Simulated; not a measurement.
# C₂H₇FSi: reading failed and doubtful runs

Aim: try 3 inputs for C₂H₇FSi as typed, read how each ends, and find what has to change.

Computed with an electronic-structure code, Gaussian basis. Level: the settings change from run to run.

**1. The molecule**

The structure was relaxed beforehand with PBE0-D4 in a triple-zeta def2 set.

SMILES `CC(F)[SiH3]`, 11 atoms, charge 0, spin multiplicity 1.

Atoms are counted from 1 here; the program's logs count them from 0.

Bond lengths: C1–C2 1.510 Å, C1–H5 1.092 Å, C1–H6 1.093 Å, C1–H7 1.093 Å, C2–F3 1.402 Å, C2–Si4 1.902 Å, C2–H8 1.097 Å, Si4–H9 1.488 Å, Si4–H10 1.486 Å, Si4–H11 1.484 Å. Angles: C2–C1–H5 111.2°, C2–C1–H6 110.5°, C2–C1–H7 110.1°, H5–C1–H6 108.4°, H5–C1–H7 108.3°, H6–C1–H7 108.2°, C1–C2–F3 108.9°, C1–C2–Si4 114.3°, C1–C2–H8 109.8°, F3–C2–Si4 107.7°, F3–C2–H8 106.4°, Si4–C2–H8 109.4°, C2–Si4–H9 108.7°, C2–Si4–H10 109.3°, C2–Si4–H11 110.1°, H9–Si4–H10 109.3°, H9–Si4–H11 109.4°, H10–Si4–H11 110.0°.

**2. Attempt 1**

in.yaml reads:

```yaml
crystal:
  periodic: [false, false, false]
  atoms:
    - {symbol: C, position_ang: [-0.873271, 1.316858, 0.006069]}
    - {symbol: Xx, position_ang: [-0.634484, -0.371828, 0.196695]}
    - {symbol: F, position_ang: [-1.475767, -1.140719, -0.666269]}
    - {symbol: Si, position_ang: [1.107944, -0.905906, -0.106560]}
    - {symbol: H, position_ang: [-0.575539, 1.337454, -0.863408]}
    - {symbol: H, position_ang: [-1.701179, 1.115913, 0.026061]}
    - {symbol: H, position_ang: [-0.276507, 1.728608, 0.808447]}
    - {symbol: H, position_ang: [-0.825272, -0.701182, 1.345213]}
    - {symbol: H, position_ang: [2.342604, -0.156915, 0.739463]}
    - {symbol: H, position_ang: [1.156993, -0.411943, -1.503981]}
    - {symbol: H, position_ang: [1.505104, -2.249903, -0.178310]}
basis:
  gaussian: {orbitals: pcseg-2}
hamiltonian: {xc: {name: rPW86-PBE}, dispersion: d3bjatm}
```

Run with:

```console
> dft run in.yaml --threads 2 --pin off --events-out ev --progress --plain --max-ram 4352MiB
```

Standard output:

```text
Error: YAML parse error: error: line 5 column 16: `Xx` is not an element symbol (H … Og, case-exact)
 --> <input>:5:16
  |
3 |   atoms:
4 |     - {symbol: C, position_ang: [-0.873271, 1.316858, 0.006069]}
5 |     - {symbol: Xx, position_ang: [-0.634484, -0.371828, 0.196695]}
  |                ^ `Xx` is not an element symbol (H … Og, case-exact)
6 |     - {symbol: F, position_ang: [-1.475767, -1.140719, -0.666269]}
7 |     - {symbol: Si, position_ang: [1.107944, -0.905906, -0.106560]}
  |
```

Wall time 0.05 s (2 threads of Arm Neoverse V1, shared host).

Diagnosis: Refused before any calculation. An element symbol is wrong. Its coordinates are also moved off the relaxed structure. Fix: correct the symbol.

**3. Attempt 2**

in.yaml reads:

```yaml
crystal:
  periodic: [false, false, false]
  atoms:
    - {symbol: C, position_ang: [-0.793105, 1.168938, 0.050921]}
    - {symbol: C, position_ang: [-0.555564, -0.308173, 0.251931]}
    - {symbol: F, position_ang: [-1.447763, -1.027027, -0.556506]}
    - {symbol: Si, position_ang: [1.206266, -0.881792, -0.177101]}
    - {symbol: H, position_ang: [-0.578286, 1.467046, -0.977730]}
    - {symbol: H, position_ang: [-1.831984, 1.423788, 0.274479]}
    - {symbol: H, position_ang: [-0.148329, 1.747768, 0.717396]}
    - {symbol: H, position_ang: [-0.786940, -0.583773, 1.288360]}
    - {symbol: H, position_ang: [2.166024, -0.193642, 0.728650]}
    - {symbol: H, position_ang: [1.512430, -0.519708, -1.585186]}
    - {symbol: H, position_ang: [1.322650, -2.350426, 0.005387]}
basis:
  gaussian: {orbitals: def2-TZVPPP}
hamiltonian: {xc: {name: r2SCANh}}
accuracy: high
```

Same command.

Standard output:

```text
Error: <dir> can't be read: No such file or directory (os error 2)
```

It took 0.05 s on 2 threads of Arm Neoverse V1, shared host.

**Diagnosis.** The program refused the input before any cycle. It says: «<dir> can't be read: No such file or directory (os error 2)» The program finds no basis under the name given. The cure: choose a basis that the program's library holds for every element.

**4. Attempt 3**

in.yaml reads:

```yaml
crystal:
  periodic: [false, false, false]
  atoms:
    - {symbol: C, position_ang: [-0.793105, 1.168938, 0.050921]}
    - {symbol: C, position_ang: [-0.555564, -0.308173, 0.251931]}
    - {symbol: F, position_ang: [-1.447763, -1.027027, -0.556506]}
    - {symbol: Si, position_ang: [1.206266, -0.881792, -0.177101]}
    - {symbol: H, position_ang: [-0.578286, 1.467046, -0.977730]}
    - {symbol: H, position_ang: [-1.831984, 1.423788, 0.274479]}
    - {symbol: H, position_ang: [-0.148329, 1.747768, 0.717396]}
    - {symbol: H, position_ang: [-0.786940, -0.583773, 1.288360]}
    - {symbol: H, position_ang: [2.166024, -0.193642, 0.728650]}
    - {symbol: H, position_ang: [1.512430, -0.519708, -1.585186]}
    - {symbol: H, position_ang: [1.322650, -2.350426, 0.005387]}
basis:
  gaussian: {orbitals: def2-SVP, final_grid: {core_spheres: 1, valence_spheres: 1, degree: 5}}
hamiltonian: {xc: {name: PBE}}
scf: {lower_state_search: off}
output: {forces: true}
```

The command is unchanged.

Standard output (excerpt; [...] marks lines left out):

```text
Functional definition: PBE
  name "PBE"
  cite "Perdew, Burke & Ernzerhof, Phys. Rev. Lett. 77, 3865 (1996) doi:10.1103/PhysRevLett.77.3865"
  parent pbe
[...]
1066 factors; their error is unknown
[...]
mean field -12735.14871335 eV, -468.0080830219 hartree, gradient 5.0e-6 eV, S^2 0.000000; 0 other end points of the search recorded, 0 dependent functions left out
[...]
reference -12735.14887385 eV, -468.0080889202 hartree; 21, 21 occupied and 74, 74 virtual orbitals, 1066 factors
Total energy: -12735.14887385 eV, -468.0080889202 hartree
Atom 0 at    -0.793105     1.168938     0.050921 Å, force     1.121639   -10.241283     2.179077 eV/Å
Atom 1 at    -0.555564    -0.308173     0.251931 Å, force     5.514246     9.835399    -2.363073 eV/Å
Atom 2 at    -1.447763    -1.027027    -0.556506 Å, force     0.806255     0.222388     0.905009 eV/Å
Atom 3 at     1.206266    -0.881792    -0.177101 Å, force    -7.925839     1.091942     3.450545 eV/Å
Atom 4 at    -0.578286     1.467046    -0.977730 Å, force    -0.008568    -0.157972     1.211205 eV/Å
Atom 5 at    -1.831984     1.423788     0.274479 Å, force     2.741832    -0.813045     0.301659 eV/Å
Atom 6 at    -0.148329     1.747768     0.717396 Å, force    -2.173376    -1.381479    -1.919086 eV/Å
Atom 7 at    -0.786940    -0.583773     1.288360 Å, force    -0.269217     0.570328    -1.808297 eV/Å
Atom 8 at     2.166024    -0.193642     0.728650 Å, force    -0.547859    -0.600307    -0.365604 eV/Å
Atom 9 at     1.512430    -0.519708    -1.585186 Å, force     0.735200     0.492287    -1.595465 eV/Å
Atom 10 at     1.322650    -2.350426     0.005387 Å, force     0.005686     0.981744     0.004030 eV/Å
Dipole moment:     0.097693     0.151529     0.195450 e Å
Checks for a lower state left out: stability, starts, cluster_reference, orbital_swaps, neighbouring_geometries, increment
```

It took 1 s on 2 threads of Arm Neoverse V1, shared host.

**Diagnosis.** It ended without an error, which proves nothing about the input. The integration grid is far too coarse. Its energy carries the error of the grid. To mend it, drop final_grid and take the default grid.

**5. How the tries ended**

| attempt | level | ended | cause | time |
| --- | --- | --- | --- | --- |
| 1 | rPW86-PBE/pcseg-2 | refused | an element symbol is wrong | 0.05 s |
| 2 | r2SCANh/def2-TZVPPP | refused | the program finds no basis under the name given | 0.05 s |
| 3 | PBE/def2-SVP | converged | the integration grid is far too coarse | 1 s |

In words: 2 refused, 1 converged. A refusal costs next to no computing time. The dangerous case is the input that converges on a wrong geometry, charge, spin, basis or grid: often only a look at the input shows it.
